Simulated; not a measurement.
# SiH₂Br (doublet): correlated methods under varied settings at distance Br1–H2 along a hydrogen transfer = 1.470 Å

What do other methods and options give for SiH₂Br (doublet) at this geometry, and how long do they take?

Program: an electronic-structure code, Gaussian basis. Level of theory: the settings change from run to run. These are calculated values, not measurements.

9 further runs of the same task are left out: 9 that didn't finish.

**1. What is computed**

The geometry derives from fragments relaxed apart (PBE0/def2-TZVP) and kept rigid, so it is no stationary point. A hydrogen atom is moved between rigid fragments. No spin-orbit coupling is included. The filled d shell of Br may be among the frozen orbitals whatever the setting's name suggests; the logs give the count.

4 atoms, charge 0, spin multiplicity 2.

Atoms are counted from 1 here; the program's logs count them from 0.

Bond lengths: Br1–H2 1.470 Å, Si3–H4 1.532 Å.

Geometry (Å):

```xyz
4

Br   -2.07011    0.36988    0.00000
H    -0.60011    0.36988    0.00000
Si    1.13689    0.36988    0.00000
H     1.53333   -1.10963    0.00000
```

**2. BCCD on UHF/cc-pVDZ**

in.yaml reads:

```yaml
crystal:
  periodic: [false, false, false]
  atoms:
    - {symbol: Br, position_ang: [-2.070109, 0.369878, 0.000000]}
    - {symbol: H, position_ang: [-0.600109, 0.369878, 0.000000]}
    - {symbol: Si, position_ang: [1.136891, 0.369878, 0.000000]}
    - {symbol: H, position_ang: [1.533326, -1.109635, 0.000000]}
basis:
  gaussian: {orbitals: cc-pVDZ, point_charges: [{charge: -1.00, position_ang: [4.810, -0.419, -0.387]}]}
magnetization: {spin_polarized: true, initial_magnetization: 1}
correlation: {method: bccd, electrons: outside_noble_gas}
scf: {omitted_lower_state_checks: [cluster_reference]}
```

Command:

```sh
$ dft run in.yaml --threads 1 --pin off --events-out ev --progress --plain --max-ram 2393MiB
```

The program printed (excerpt; [...] marks lines left out):

```text
Functional definition: HF
  name "HF"
  cite "Fock, Z. Phys. 61, 126 (1930) doi:10.1007/BF01340294"
  parent pbe
[...]
589 factors; integrals over basis functions are off by at most 1.5e-3 eV
[...]
mean field -77889.56721597 eV, -2862.3887997421 hartree, gradient 3.3e-6 eV, S^2 0.935163; 6 other end points of the search recorded, 0 dependent functions left out
19 core orbitals not correlated: weight in the atoms' cores, before any rotation towards them, 1.000 or more for the frozen orbitals, at most 0.000 for the correlated occupied ones
reference -77889.56721597 eV, -2862.3887997421 hartree; 7, 6 occupied and 29, 30 virtual orbitals, 589 factors
second order -5.38676885 eV of doubles, -0.00000000 eV of singles
cycle   1  -6.07933091 eV  change   -6.9e-1 eV  update   7.4e-2
[...]
cycle  20  -6.43441593 eV  change    2.4e-6 eV  update   1.5e-5
Total energy: -77896.00163190 eV, -2862.6252601660 hartree
Checks for a lower state left out: cluster_reference
```

It took 3.8 s on 1 thread of Arm Neoverse V2, shared host.

From the report: ⟨S²⟩ of the determinant 0.935 (pure doublet: 0.75); correlation -6.4344 eV; largest double amplitude 0.08.

**3. NEVPT2(11,6)/cc-pVDZ**

in.yaml reads:

```yaml
crystal:
  periodic: [false, false, false]
  atoms:
    - {symbol: Br, position_ang: [-2.070109, 0.369878, 0.000000]}
    - {symbol: H, position_ang: [-0.600109, 0.369878, 0.000000]}
    - {symbol: Si, position_ang: [1.136891, 0.369878, 0.000000]}
    - {symbol: H, position_ang: [1.533326, -1.109635, 0.000000]}
basis:
  gaussian: {orbitals: cc-pVDZ}
magnetization: {spin_polarized: false, initial_magnetization: 1}
correlation: {method: sc_nevpt2, electrons: outside_noble_gas, active_space: {window: {electrons: 11, orbitals: 6}, states: [{multiplicity: 2, weights: [1, 1, 1]}]}}
```

Same command.

The program printed (excerpt; [...] marks lines left out):

```text
Functional definition: HF
  name "HF"
  cite "Fock, Z. Phys. 61, 126 (1930) doi:10.1007/BF01340294"
  parent pbe
[...]
1037 factors; integrals over basis functions are off by at most 2.0e-7 eV
[...]
mean field -77888.91348604 eV, -2862.3647756104 hartree, gradient 3.5e-6 eV, S^2 0.750000; 10 other end points of the search recorded, 0 dependent functions left out
reference -77888.91348604 eV, -2862.3647756104 hartree; 26, 25 occupied and 29, 30 virtual orbitals, 1037 factors
state -77888.35447845 eV, -2862.3442324603 hartree
state -77885.15049795 eV, -2862.2264883485 hartree
state -77885.07067051 eV, -2862.2235547443 hartree
state -77888.35447845 eV, -2862.3442324603 hartree; corrected -77893.75682595 eV, -2862.5427650690 hartree
state -77885.15049795 eV, -2862.2264883485 hartree; corrected -77890.12606292 eV, -2862.4093369886 hartree
state -77885.07067051 eV, -2862.2235547443 hartree; corrected -77889.99263088 eV, -2862.4044334515 hartree
WARN: 3 active orbitals are nearly empty or full. The corrections depend on them more than the energy does, and are more stable in an active space without them
Total energy: -77891.29183992 eV, -2862.4521785030 hartree
```

Run time: 8.5 s. Hardware: 1 thread of Arm Neoverse V2, shared host.

From the report: 5 determinants; active occupations (of the averaged states) 2.00, 2.00, 2.00, 1.67, 1.67, 1.67. The report marks this result as in doubt.

**4. BCCD on ROHF/cc-pVDZ**

in.yaml, as its differences from that of step 3:

```diff
@@ -10,2 +10,3 @@
 magnetization: {spin_polarized: false, initial_magnetization: 1}
-correlation: {method: sc_nevpt2, electrons: outside_noble_gas, active_space: {window: {electrons: 11, orbitals: 6}, states: [{multiplicity: 2, weights: [1, 1, 1]}]}}
+correlation: {method: bccd, electrons: outside_noble_gas}
+output: {forces: true}
```

Same command.

The program printed (excerpt; [...] marks lines left out):

```text
Functional definition: HF
  name "HF"
  cite "Fock, Z. Phys. 61, 126 (1930) doi:10.1007/BF01340294"
  parent pbe
[...]
589 factors; integrals over basis functions are off by at most 1.5e-3 eV
[...]
mean field -77888.91344191 eV, -2862.3647739886 hartree, gradient 4.1e-6 eV, S^2 0.750000; 11 other end points of the search recorded, 0 dependent functions left out
[...]
determinant -77888.91344191 eV, -2862.3647739886 hartree, with singles and doubles -77895.59328443 eV, -2862.6102536732 hartree
determinant -77888.84643089 eV, -2862.3623113790 hartree, with singles and doubles -77895.52689808 eV, -2862.6078140201 hartree
determinant -77885.44923339 eV, -2862.2374666733 hartree, with singles and doubles -77892.30829539 eV, -2862.4895325527 hartree
determinant -77885.24801078 eV, -2862.2300718789 hartree, with singles and doubles -77892.10843020 eV, -2862.4821876426 hartree
[...]
19 core orbitals not correlated: weight in the atoms' cores, before any rotation towards them, 1.000 or more for the frozen orbitals, at most 0.000 for the correlated occupied ones
reference -77888.91344191 eV, -2862.3647739886 hartree; 7, 6 occupied and 29, 30 virtual orbitals, 589 factors
second order -5.63548649 eV of doubles, -0.08517418 eV of singles
cycle   1  -6.68147022 eV  change   -1.6e-3 eV  update   5.4e-3
[...]
cycle  16  -6.67823923 eV  change   -1.3e-9 eV  update   3.8e-8
[...]
Total energy: -77895.59168115 eV, -2862.6101947538 hartree
Atom 0 at    -2.070109     0.369878     0.000000 Å, force    -2.127159    -0.055446     0.000000 eV/Å
Atom 1 at    -0.600109     0.369878     0.000000 Å, force     0.375657    -0.042309     0.000000 eV/Å
Atom 2 at     1.136891     0.369878     0.000000 Å, force     1.909911     0.140476    -0.000000 eV/Å
Atom 3 at     1.533326    -1.109635     0.000000 Å, force    -0.158409    -0.042722    -0.000000 eV/Å
Dipole moment:     0.505690    -0.043128     0.000000 e Å
```

It took 12 s on 1 thread of Arm Neoverse V2, shared host.

From the report: correlation -6.6782 eV; largest double amplitude 0.07.

**5. The runs in one table**

Where basis and cores are those of an earlier UCCSDT(Q)/cc-pVDZ run (-77895.7797 eV), and the state is the same kind, the miss against it is given. † marks a result that the program doubts.

```tsv
level	correlated	functions	energy (eV)	from UCCSDT(Q) (meV)	time
BCCD on UHF/cc-pVDZ (beside a point charge)	outside noble gas	55	-77896.0016		3.8 s
NEVPT2(11,6)/cc-pVDZ (mean of several states) †	outside noble gas	55	-77891.2918		8.5 s
BCCD on ROHF/cc-pVDZ	outside noble gas	55	-77895.5917	188.0	12 s
```

**6. Results**

| quantity | value |
| --- | --- |
| runs | 3 |
| quickest | BCCD on UHF/cc-pVDZ (beside a point charge), 3.8 s |
| slowest | BCCD on ROHF/cc-pVDZ, 12 s |

In words: Total energies in different bases, with other cores or another treatment of relativity can't be set against each other. BCCD on ROHF/cc-pVDZ took 3 times as long as BCCD on UHF/cc-pVDZ (beside a point charge); the jobs differ in more than the method.
